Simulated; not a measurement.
**C₃H₅Se radical: a spread of methods and bases**

How do the results and run time of C₃H₅Se radical respond when the settings are drawn wide?

Program: an electronic-structure code, Gaussian basis. Level of theory: the settings change from run to run. These are calculated values, not measurements.

**1. The relaxed structure**

An earlier PBE0-D4 in a triple-zeta def2 set relaxation fixed the geometry.

SMILES `C=CC[Se]`, 9 atoms, charge 0, spin multiplicity 2.

Atoms are counted from 1 here; the program's logs count them from 0.

Bond lengths: C1–C2 1.327 Å, C1–H5 1.086 Å, C1–H6 1.083 Å, C2–C3 1.484 Å, C2–H7 1.087 Å, C3–Se4 1.953 Å, C3–H8 1.090 Å, C3–H9 1.095 Å. Angles: C2–C1–H5 121.5°, C2–C1–H6 121.4°, H5–C1–H6 117.1°, C1–C2–C3 123.8°, C1–C2–H7 120.1°, C3–C2–H7 116.1°, C2–C3–Se4 110.7°, C2–C3–H8 112.3°, C2–C3–H9 111.7°, Se4–C3–H8 109.2°, Se4–C3–H9 103.9°, H8–C3–H9 108.5°.

**2. r2SCAN/STO-3G**

Set apart from the defaults: high accuracy, the search for lower states set to light.

The input, in.yaml:

```yaml
crystal:
  periodic: [false, false, false]
  atoms:
    - {symbol: C, position_ang: [0.343946, 1.301961, -0.483359]}
    - {symbol: C, position_ang: [0.091183, 0.363571, 0.419773]}
    - {symbol: C, position_ang: [-0.429280, -0.985292, 0.084736]}
    - {symbol: Se, position_ang: [0.907315, -2.357257, 0.467036]}
    - {symbol: H, position_ang: [0.169911, 1.131634, -1.541280]}
    - {symbol: H, position_ang: [0.731226, 2.272162, -0.196464]}
    - {symbol: H, position_ang: [0.289029, 0.551392, 1.471737]}
    - {symbol: H, position_ang: [-0.736045, -1.063833, -0.957987]}
    - {symbol: H, position_ang: [-1.278685, -1.260738, 0.718808]}
basis:
  gaussian: {orbitals: STO-3G}
magnetization: {spin_polarized: true, initial_magnetization: 1}
hamiltonian: {xc: {name: r2SCAN}}
accuracy: high
scf: {lower_state_search: light}
output: {forces: true}
```

The run is started by

```sh
$ dft run in.yaml --threads 4 --pin off --events-out ev --progress --plain --max-ram 10444MiB
```

What it wrote (excerpt; [...] marks lines left out):

```text
Functional definition: r2SCAN
  name "r2SCAN"
  cite "Furness, Kaplan, Ning, Perdew & Sun, J. Phys. Chem. Lett. 11, 8208 (2020) doi:10.1021/acs.jpclett.0c02405"
  cite "Furness, Kaplan, Ning, Perdew & Sun, J. Phys. Chem. Lett. 11, 9248 (2020) doi:10.1021/acs.jpclett.0c03077"
  parent r2scan
[...]
655 factors; integrals over basis functions are off by at most 8.3e-9 eV
[...]
mean field -67776.32249589 eV, -2490.7339112827 hartree, gradient 5.8e-8 eV, S^2 0.751851; 3 other end points of the search recorded, 0 dependent functions left out
[...]
reference -67776.32249686 eV, -2490.7339113182 hartree; 29, 28 occupied and 9, 10 virtual orbitals, 655 factors
Total energy: -67776.32249686 eV, -2490.7339113182 hartree
Atom 0 at     0.343946     1.301961    -0.483359 Å, force     0.084590     0.257368    -0.241815 eV/Å
Atom 1 at     0.091183     0.363571     0.419773 Å, force     0.015129     0.585054     0.244386 eV/Å
Atom 2 at    -0.429280    -0.985292     0.084736 Å, force     0.140574    -1.244563     0.051223 eV/Å
Atom 3 at     0.907315    -2.357257     0.467036 Å, force     0.215825    -0.251184     0.033083 eV/Å
Atom 4 at     0.169911     1.131634    -1.541280 Å, force    -0.080168    -0.010462    -0.401610 eV/Å
Atom 5 at     0.731226     2.272162    -0.196464 Å, force     0.202575     0.432213     0.062780 eV/Å
Atom 6 at     0.289029     0.551392     1.471737 Å, force     0.066421     0.073241     0.511541 eV/Å
Atom 7 at    -0.736045    -1.063833    -0.957987 Å, force    -0.215704     0.117914    -0.454817 eV/Å
Atom 8 at    -1.278685    -1.260738     0.718808 Å, force    -0.429242     0.040420     0.195228 eV/Å
Dipole moment:    -0.180479     0.121177    -0.025058 e Å
```

Run time: 9 s. Hardware: 4 threads of Arm Neoverse V1, shared host.

Largest force 1.254 eV/Å, dipole 1.05 D, ⟨S²⟩ 0.752.

**3. revPBE0/pcseg-2**

in.yaml, as its differences from that of step 2:

```diff
@@ -13,7 +13,5 @@
 basis:
-  gaussian: {orbitals: STO-3G}
+  gaussian: {orbitals: pcseg-2}
 magnetization: {spin_polarized: true, initial_magnetization: 1}
-hamiltonian: {xc: {name: r2SCAN}}
-accuracy: high
-scf: {lower_state_search: light}
+hamiltonian: {xc: {name: revPBE0}}
 output: {forces: true}
```

The command is unchanged.

What it wrote (excerpt; [...] marks lines left out):

```text
Functional definition: revPBE0
  name "revPBE0"
  cite "Zhang & Yang, Phys. Rev. Lett. 80, 890 (1998) doi:10.1103/PhysRevLett.80.890"
  cite "Adamo & Barone, J. Chem. Phys. 110, 6158 (1999) doi:10.1063/1.478522"
  cite "Perdew, Burke & Ernzerhof, Phys. Rev. Lett. 77, 3865 (1996) doi:10.1103/PhysRevLett.77.3865"
[...]
1141 factors; their error is unknown
[...]
mean field -68537.19426674 eV, -2518.6954331240 hartree, gradient 9.1e-6 eV, S^2 0.754561; 2 other end points of the search recorded, 0 dependent functions left out
[...]
reference -68537.19430871 eV, -2518.6954346664 hartree; 29, 28 occupied and 174, 175 virtual orbitals, 1141 factors
Total energy: -68537.19430871 eV, -2518.6954346664 hartree
Atom 0 at     0.343946     1.301961    -0.483359 Å, force     0.032000     0.146035    -0.118058 eV/Å
Atom 1 at     0.091183     0.363571     0.419773 Å, force     0.014856     0.043458     0.152628 eV/Å
Atom 2 at    -0.429280    -0.985292     0.084736 Å, force    -0.168574    -0.054539    -0.057777 eV/Å
Atom 3 at     0.907315    -2.357257     0.467036 Å, force     0.115605    -0.154747     0.032446 eV/Å
Atom 4 at     0.169911     1.131634    -1.541280 Å, force     0.008967     0.020625     0.016914 eV/Å
Atom 5 at     0.731226     2.272162    -0.196464 Å, force    -0.003707    -0.007393    -0.013086 eV/Å
Atom 6 at     0.289029     0.551392     1.471737 Å, force    -0.006225     0.003034    -0.021541 eV/Å
Atom 7 at    -0.736045    -1.063833    -0.957987 Å, force    -0.000810    -0.003335     0.020037 eV/Å
Atom 8 at    -1.278685    -1.260738     0.718808 Å, force     0.007888     0.006861    -0.011562 eV/Å
Dipole moment:    -0.216101     0.194007    -0.036303 e Å
```

Wall time 13 s (4 threads of Arm Neoverse V1, shared host); peak memory 0.88 GiB.

Largest force 0.196 eV/Å, dipole 1.41 D, ⟨S²⟩ 0.755.

**4. r2SCAN0/aug-cc-pVTZ**

Options: charge +1, multiplicity 1, atoms shaken by 0.15 Å, D3(BJ) dispersion, relativity set to none.

The input, in.yaml:

```yaml
crystal:
  periodic: [false, false, false]
  atoms:
    - {symbol: C, position_ang: [0.412783, 1.426564, -0.685403]}
    - {symbol: C, position_ang: [0.113186, 0.399673, 0.296964]}
    - {symbol: C, position_ang: [-0.254652, -1.013517, 0.182568]}
    - {symbol: Se, position_ang: [0.706554, -2.343261, 0.346976]}
    - {symbol: H, position_ang: [-0.072696, 1.098049, -1.262620]}
    - {symbol: H, position_ang: [0.673471, 2.302451, -0.413061]}
    - {symbol: H, position_ang: [0.207868, 0.671342, 1.649838]}
    - {symbol: H, position_ang: [-0.921278, -1.222460, -1.273848]}
    - {symbol: H, position_ang: [-1.424705, -1.115205, 0.679251]}
basis:
  gaussian: {orbitals: aug-cc-pVTZ}
total_charge: 1
hamiltonian: {xc: {name: r2SCAN0}, dispersion: d3bj, pseudopotentials: {relativity: none}}
```

Same command.

What it wrote (excerpt; [...] marks lines left out):

```text
Warning: the engine holds no damping parameters fitted to this dispersion correction and functional, so the run takes those fitted to r2scan0 beside the three-body term, which d3bj leaves out (hamiltonian.dispersion, under Limitations)
Functional definition: r2SCAN0
  name "r2SCAN0"
  cite "Bursch, Neugebauer, Ehlert & Grimme, J. Chem. Phys. 156, 134105 (2022) doi:10.1063/5.0086040"
  cite "Furness, Kaplan, Ning, Perdew & Sun, J. Phys. Chem. Lett. 11, 8208 (2020) doi:10.1021/acs.jpclett.0c02405"
  cite "Furness, Kaplan, Ning, Perdew & Sun, J. Phys. Chem. Lett. 11, 9248 (2020) doi:10.1021/acs.jpclett.0c03077"
  parent r2scan
[...]
1385 factors; their error is unknown
[...]
mean field -68523.28538189 eV, -2518.1842910333 hartree, gradient 1.6e-5 eV, S^2 0.000000; 2 other end points of the search recorded, 0 dependent functions left out
reference -68523.28539520 eV, -2518.1842915225 hartree; 28, 28 occupied and 284, 284 virtual orbitals, 1385 factors
Total energy: -68523.35487966 eV, -2518.1868450293 hartree
```

Wall time 12 s (4 threads of Arm Neoverse V1, shared host); peak memory 0.77 GiB.

**5. rPW86-PBE/ANO-RCC-VTZP**

Set apart from the defaults: multiplicity 4.

The input, in.yaml:

```yaml
crystal:
  periodic: [false, false, false]
  atoms:
    - {symbol: C, position_ang: [0.343946, 1.301961, -0.483359]}
    - {symbol: C, position_ang: [0.091183, 0.363571, 0.419773]}
    - {symbol: C, position_ang: [-0.429280, -0.985292, 0.084736]}
    - {symbol: Se, position_ang: [0.907315, -2.357257, 0.467036]}
    - {symbol: H, position_ang: [0.169911, 1.131634, -1.541280]}
    - {symbol: H, position_ang: [0.731226, 2.272162, -0.196464]}
    - {symbol: H, position_ang: [0.289029, 0.551392, 1.471737]}
    - {symbol: H, position_ang: [-0.736045, -1.063833, -0.957987]}
    - {symbol: H, position_ang: [-1.278685, -1.260738, 0.718808]}
basis:
  gaussian: {orbitals: ANO-RCC-VTZP}
magnetization: {spin_polarized: true, initial_magnetization: 3}
hamiltonian: {xc: {name: rPW86-PBE}}
```

Same command.

What it wrote:

```text
Functional definition: rPW86-PBE
  name "rPW86-PBE"
  cite "Murray, Lee & Langreth, J. Chem. Theory Comput. 5, 2754 (2009) doi:10.1021/ct900365q"
  cite "Perdew, Burke & Ernzerhof, Phys. Rev. Lett. 77, 3865 (1996) doi:10.1103/PhysRevLett.77.3865"
  parent pbe
  exchange = rpw86_x
  correlation = pbe_c
1342 factors; their error is unknown
mean field evaluation 1: about -69315.7587 eV, gradient 7.1e1 eV
mean field evaluation 2: about -68943.7983 eV, gradient 2.0e2 eV
mean field evaluation 4: about -69304.0285 eV, gradient 6.2e1 eV
mean field evaluation 8: about -69343.9397 eV, gradient 4.4e0 eV
mean field evaluation 16: about -69344.0395 eV, gradient 2.4e-2 eV
mean field evaluation 32: about -69342.5373 eV, gradient 7.4e0 eV
mean field evaluation 64: about -69343.9358 eV, gradient 7.3e-1 eV
mean field -69344.03952103 eV, -2548.3464493199 hartree, gradient 1.4e-5 eV, S^2 3.755452; 8 other end points of the search recorded, 0 dependent functions left out
reference -69344.03967408 eV, -2548.3464549442 hartree; 30, 27 occupied and 173, 176 virtual orbitals, 1342 factors
Total energy: -69344.03967408 eV, -2548.3464549442 hartree
Relativity: scalar
```

Wall time 25 s (4 threads of Arm Neoverse V1, shared host); peak memory 0.68 GiB.

⟨S²⟩ 3.755.

**6. r2SCANh/def2-TZVPD**

This run has the search for lower states set to light.

in.yaml, as its differences from that of step 5:

```diff
@@ -13,4 +13,5 @@
 basis:
-  gaussian: {orbitals: ANO-RCC-VTZP}
-magnetization: {spin_polarized: true, initial_magnetization: 3}
-hamiltonian: {xc: {name: rPW86-PBE}}
+  gaussian: {orbitals: def2-TZVPD}
+magnetization: {spin_polarized: true, initial_magnetization: 1}
+hamiltonian: {xc: {name: r2SCANh}}
+scf: {lower_state_search: light}
```

The command is unchanged.

What it wrote (excerpt; [...] marks lines left out):

```text
Functional definition: r2SCANh
  name "r2SCANh"
  cite "Bursch, Neugebauer, Ehlert & Grimme, J. Chem. Phys. 156, 134105 (2022) doi:10.1063/5.0086040"
  cite "Furness, Kaplan, Ning, Perdew & Sun, J. Phys. Chem. Lett. 11, 8208 (2020) doi:10.1021/acs.jpclett.0c02405"
  cite "Furness, Kaplan, Ning, Perdew & Sun, J. Phys. Chem. Lett. 11, 9248 (2020) doi:10.1021/acs.jpclett.0c03077"
  parent r2scan
[...]
1206 factors; their error is unknown
[...]
mean field -68539.29665998 eV, -2518.7726946503 hartree, gradient 9.4e-6 eV, S^2 0.755933; 3 other end points of the search recorded, 0 dependent functions left out
reference -68539.29667966 eV, -2518.7726953736 hartree; 29, 28 occupied and 184, 185 virtual orbitals, 1206 factors
Total energy: -68539.29667966 eV, -2518.7726953736 hartree
```

It took 43 s on 4 threads of Arm Neoverse V1, shared host; peak memory 1.1 GiB.

⟨S²⟩ 0.756.

**7. RPA/6-31G***

This run has coordinates scaled by 0.96, density fitting with cc-pVTZ-jkfit, correlated electrons set to all.

The input, in.yaml:

```yaml
crystal:
  periodic: [false, false, false]
  atoms:
    - {symbol: C, position_ang: [0.330188, 1.249882, -0.464025]}
    - {symbol: C, position_ang: [0.087535, 0.349028, 0.402982]}
    - {symbol: C, position_ang: [-0.412109, -0.945880, 0.081346]}
    - {symbol: Se, position_ang: [0.871022, -2.262966, 0.448354]}
    - {symbol: H, position_ang: [0.163115, 1.086369, -1.479629]}
    - {symbol: H, position_ang: [0.701976, 2.181275, -0.188605]}
    - {symbol: H, position_ang: [0.277468, 0.529337, 1.412868]}
    - {symbol: H, position_ang: [-0.706603, -1.021279, -0.919667]}
    - {symbol: H, position_ang: [-1.227537, -1.210308, 0.690056]}
basis:
  gaussian: {orbitals: "6-31G*", fitting: {mean_field: cc-pVTZ-jkfit}}
magnetization: {spin_polarized: true, initial_magnetization: 1}
hamiltonian: {xc: {name: HF}}
correlation: {method: rpa, electrons: all}
```

The command is unchanged.

What it wrote:

```text
Functional definition: HF
  name "HF"
  cite "Fock, Z. Phys. 61, 126 (1930) doi:10.1007/BF01340294"
  parent pbe
  exchange = exact_x
  correlation = 0
594 factors; integrals over basis functions are off by at most 1.3e-1 eV
mean field evaluation 1: about -68461.7268 eV, gradient 1.8e1 eV
mean field evaluation 2: about -68463.6160 eV, gradient 5.9e0 eV
mean field evaluation 4: about -68463.8704 eV, gradient 4.4e-1 eV
mean field evaluation 8: about -68463.8878 eV, gradient 5.7e-3 eV
mean field evaluation 16: about -68463.7432 eV, gradient 3.4e0 eV
mean field evaluation 32: about -68463.7863 eV, gradient 1.0e-2 eV
mean field -68463.88779274 eV, -2516.0014698933 hartree, gradient 1.1e-7 eV, S^2 0.758695; 6 other end points of the search recorded, 0 dependent functions left out
reference -68463.88779274 eV, -2516.0014698933 hartree; 29, 28 occupied and 61, 62 virtual orbitals, 594 factors
Total energy: -68485.10234899 eV, -2516.7810904557 hartree
```

Run time: 3.1 s. Hardware: 4 threads of Arm Neoverse V1, shared host.

⟨S²⟩ 0.759.

**8. B2GP-PLYP/STO-3G**

This run has a point charge of 1.00 e beside it, high accuracy.

The input, in.yaml:

```yaml
crystal:
  periodic: [false, false, false]
  atoms:
    - {symbol: C, position_ang: [0.343946, 1.301961, -0.483359]}
    - {symbol: C, position_ang: [0.091183, 0.363571, 0.419773]}
    - {symbol: C, position_ang: [-0.429280, -0.985292, 0.084736]}
    - {symbol: Se, position_ang: [0.907315, -2.357257, 0.467036]}
    - {symbol: H, position_ang: [0.169911, 1.131634, -1.541280]}
    - {symbol: H, position_ang: [0.731226, 2.272162, -0.196464]}
    - {symbol: H, position_ang: [0.289029, 0.551392, 1.471737]}
    - {symbol: H, position_ang: [-0.736045, -1.063833, -0.957987]}
    - {symbol: H, position_ang: [-1.278685, -1.260738, 0.718808]}
basis:
  gaussian: {orbitals: STO-3G, point_charges: [{charge: 1.00, position_ang: [3.918, 0.574, -0.946]}]}
magnetization: {spin_polarized: true, initial_magnetization: 1}
hamiltonian: {xc: {name: B2GP-PLYP}}
accuracy: high
output: {forces: true}
```

Launched as before.

What it wrote (excerpt; [...] marks lines left out):

```text
Functional definition: B2GP-PLYP
  name "B2GP-PLYP"
  cite "Karton, Tarnopolsky, Lamère, Schatz & Martin, J. Phys. Chem. A 112, 12868 (2008) doi:10.1021/jp801805p"
  cite "Becke, Phys. Rev. A 38, 3098 (1988) doi:10.1103/PhysRevA.38.3098"
  cite "Lee, Yang & Parr, Phys. Rev. B 37, 785 (1988) doi:10.1103/PhysRevB.37.785"
[...]
655 factors; integrals over basis functions are off by at most 8.3e-9 eV
[...]
mean field -67755.63880178 eV, -2489.9737995438 hartree, gradient 7.7e-8 eV, S^2 0.753261; 4 other end points of the search recorded, 0 dependent functions left out
12 core orbitals not correlated: weight in the atoms' cores, before any rotation towards them, 1.000 or more for the frozen orbitals, at most 0.000 for the correlated occupied ones
reference -67755.63881829 eV, -2489.9738001508 hartree; 17, 16 occupied and 9, 10 virtual orbitals, 655 factors
second order -5.86040628 eV of doubles, -0.00000000 eV of singles
[...]
Total energy: -67757.74856455 eV, -2490.0513318958 hartree
Atom 0 at     0.343946     1.301961    -0.483359 Å, force     0.332688     0.240958    -0.212546 eV/Å
Atom 1 at     0.091183     0.363571     0.419773 Å, force     0.116631     0.885392     0.160984 eV/Å
Atom 2 at    -0.429280    -0.985292     0.084736 Å, force    -0.182867    -1.614087     0.461899 eV/Å
Atom 3 at     0.907315    -2.357257     0.467036 Å, force     0.404451    -0.315063    -0.205251 eV/Å
Atom 4 at     0.169911     1.131634    -1.541280 Å, force    -0.152680     0.036078    -0.349223 eV/Å
Atom 5 at     0.731226     2.272162    -0.196464 Å, force     0.115929     0.442353     0.049597 eV/Å
Atom 6 at     0.289029     0.551392     1.471737 Å, force     0.024863     0.137816     0.477917 eV/Å
Atom 7 at    -0.736045    -1.063833    -0.957987 Å, force    -0.125534    -0.025205    -0.438871 eV/Å
Atom 8 at    -1.278685    -1.260738     0.718808 Å, force    -0.449206     0.255952     0.004773 eV/Å
Dipole moment:    -0.234148     0.070196     0.011644 e Å
```

Run time: 7 s. Hardware: 4 threads of Arm Neoverse V1, shared host.

Largest force 1.689 eV/Å, dipole 1.18 D, ⟨S²⟩ 0.753.

**9. r2SCAN/def2-TZVPP**

Set apart from the defaults: charge -1, multiplicity 1, atoms shaken by 0.08 Å, rVV10 dispersion.

The input, in.yaml:

```yaml
crystal:
  periodic: [false, false, false]
  atoms:
    - {symbol: C, position_ang: [0.302065, 1.330044, -0.366051]}
    - {symbol: C, position_ang: [0.195181, 0.345661, 0.392817]}
    - {symbol: C, position_ang: [-0.499740, -0.795486, 0.018270]}
    - {symbol: Se, position_ang: [1.067240, -2.363074, 0.503259]}
    - {symbol: H, position_ang: [0.273337, 0.997142, -1.550901]}
    - {symbol: H, position_ang: [0.694888, 2.271497, -0.190955]}
    - {symbol: H, position_ang: [0.307502, 0.664989, 1.470748]}
    - {symbol: H, position_ang: [-0.691562, -1.028529, -1.051682]}
    - {symbol: H, position_ang: [-1.064644, -1.122880, 0.744628]}
basis:
  gaussian: {orbitals: def2-TZVPP}
total_charge: -1
hamiltonian: {xc: {name: r2SCAN}, dispersion: rvv10}
```

Launched as before.

What it wrote (excerpt; [...] marks lines left out):

```text
Functional definition: r2SCAN+rVV10
  name "r2SCAN+rVV10"
  cite "Furness, Kaplan, Ning, Perdew & Sun, J. Phys. Chem. Lett. 11, 8208 (2020) doi:10.1021/acs.jpclett.0c02405"
  cite "Furness, Kaplan, Ning, Perdew & Sun, J. Phys. Chem. Lett. 11, 9248 (2020) doi:10.1021/acs.jpclett.0c03077"
  cite "Vydrov & Van Voorhis, J. Chem. Phys. 133, 244103 (2010) doi:10.1063/1.3521275"
  cite "Sabatini, Gorni & de Gironcoli, Phys. Rev. B 87, 041108(R) (2013) doi:10.1103/PhysRevB.87.041108"
  cite "Ning et al., Phys. Rev. B 106, 075422 (2022) doi:10.1103/PhysRevB.106.075422"
  parent "r2scan"
[...]
1222 factors; their error is unknown
[...]
mean field -68537.11995650 eV, -2518.6927022730 hartree, gradient 2.3e-5 eV, S^2 0.000000; 0 other end points of the search recorded, 0 dependent functions left out
reference -68537.11996670 eV, -2518.6927026478 hartree; 29, 29 occupied and 182, 182 virtual orbitals, 1222 factors
Total energy: -68537.11996670 eV, -2518.6927026478 hartree
```

It took 4.5 s on 4 threads of Arm Neoverse V1, shared host.

**10. revPBE0/ANO-RCC-VTZP**

Set apart from the defaults: charge +1, multiplicity 1, D4 dispersion, relativity set to scalar, high accuracy.

The input, in.yaml:

```yaml
crystal:
  periodic: [false, false, false]
  atoms:
    - {symbol: C, position_ang: [0.343946, 1.301961, -0.483359]}
    - {symbol: C, position_ang: [0.091183, 0.363571, 0.419773]}
    - {symbol: C, position_ang: [-0.429280, -0.985292, 0.084736]}
    - {symbol: Se, position_ang: [0.907315, -2.357257, 0.467036]}
    - {symbol: H, position_ang: [0.169911, 1.131634, -1.541280]}
    - {symbol: H, position_ang: [0.731226, 2.272162, -0.196464]}
    - {symbol: H, position_ang: [0.289029, 0.551392, 1.471737]}
    - {symbol: H, position_ang: [-0.736045, -1.063833, -0.957987]}
    - {symbol: H, position_ang: [-1.278685, -1.260738, 0.718808]}
basis:
  gaussian: {orbitals: ANO-RCC-VTZP}
total_charge: 1
hamiltonian: {xc: {name: revPBE0}, dispersion: d4, pseudopotentials: {relativity: scalar}}
accuracy: high
```

Same command.

What it wrote (excerpt; [...] marks lines left out):

```text
Functional definition: revPBE0
  name "revPBE0"
  cite "Zhang & Yang, Phys. Rev. Lett. 80, 890 (1998) doi:10.1103/PhysRevLett.80.890"
  cite "Adamo & Barone, J. Chem. Phys. 110, 6158 (1999) doi:10.1063/1.478522"
  cite "Perdew, Burke & Ernzerhof, Phys. Rev. Lett. 77, 3865 (1996) doi:10.1103/PhysRevLett.77.3865"
[...]
3823 factors; integrals over basis functions are off by at most 4.5e-9 eV
[...]
mean field -69299.32333508 eV, -2546.7031597959 hartree, gradient 3.2e-8 eV, S^2 0.000000; 3 other end points of the search recorded, 0 dependent functions left out
reference -69299.32333974 eV, -2546.7031599670 hartree; 28, 28 occupied and 175, 175 virtual orbitals, 3823 factors
Total energy: -69299.69254542 eV, -2546.7167280256 hartree
Relativity: scalar
```

Wall time 65 s (4 threads of Arm Neoverse V1, shared host); peak memory 1.4 GiB.

**11. All runs side by side**

```
                 level  charge  multiplicity               geometry  functions  energy (eV)   time
         r2SCAN/STO-3G       0             2                relaxed         38   -67776.322    9 s
       revPBE0/pcseg-2       0             2                relaxed        203   -68537.194   13 s
   r2SCAN0/aug-cc-pVTZ       1             1                 shaken        312   -68523.355   12 s
rPW86-PBE/ANO-RCC-VTZP       0             4                relaxed        203   -69344.040   25 s
    r2SCANh/def2-TZVPD       0             2                relaxed        213   -68539.297   43 s
            RPA/6-31G*       0             2                 scaled         90   -68485.102  3.1 s
      B2GP-PLYP/STO-3G       0             2  relaxed, point charge         38   -67757.749    7 s
     r2SCAN/def2-TZVPP      -1             1                 shaken        211   -68537.120  4.5 s
  revPBE0/ANO-RCC-VTZP       1             1                relaxed        203   -69299.693   65 s
```

**12. What came out**

```
                                         quantity                       value
                                             runs                           9
                                         quickest           RPA/6-31G*, 3.1 s
                                          slowest  revPBE0/ANO-RCC-VTZP, 65 s
spread of total energies, same state and geometry                    763.0 eV
                  dipole, same state and geometry              1.05 to 1.41 D
```

In words: Run time spans a factor of 21, from RPA/6-31G* to revPBE0/ANO-RCC-VTZP. The jobs differ in tasks and options as well as level. At the PBE0-D4/def2-TZVP geometry and in the same state, the sound runs without point charges leave forces up to 1.25 eV/Å (r2SCAN/STO-3G).
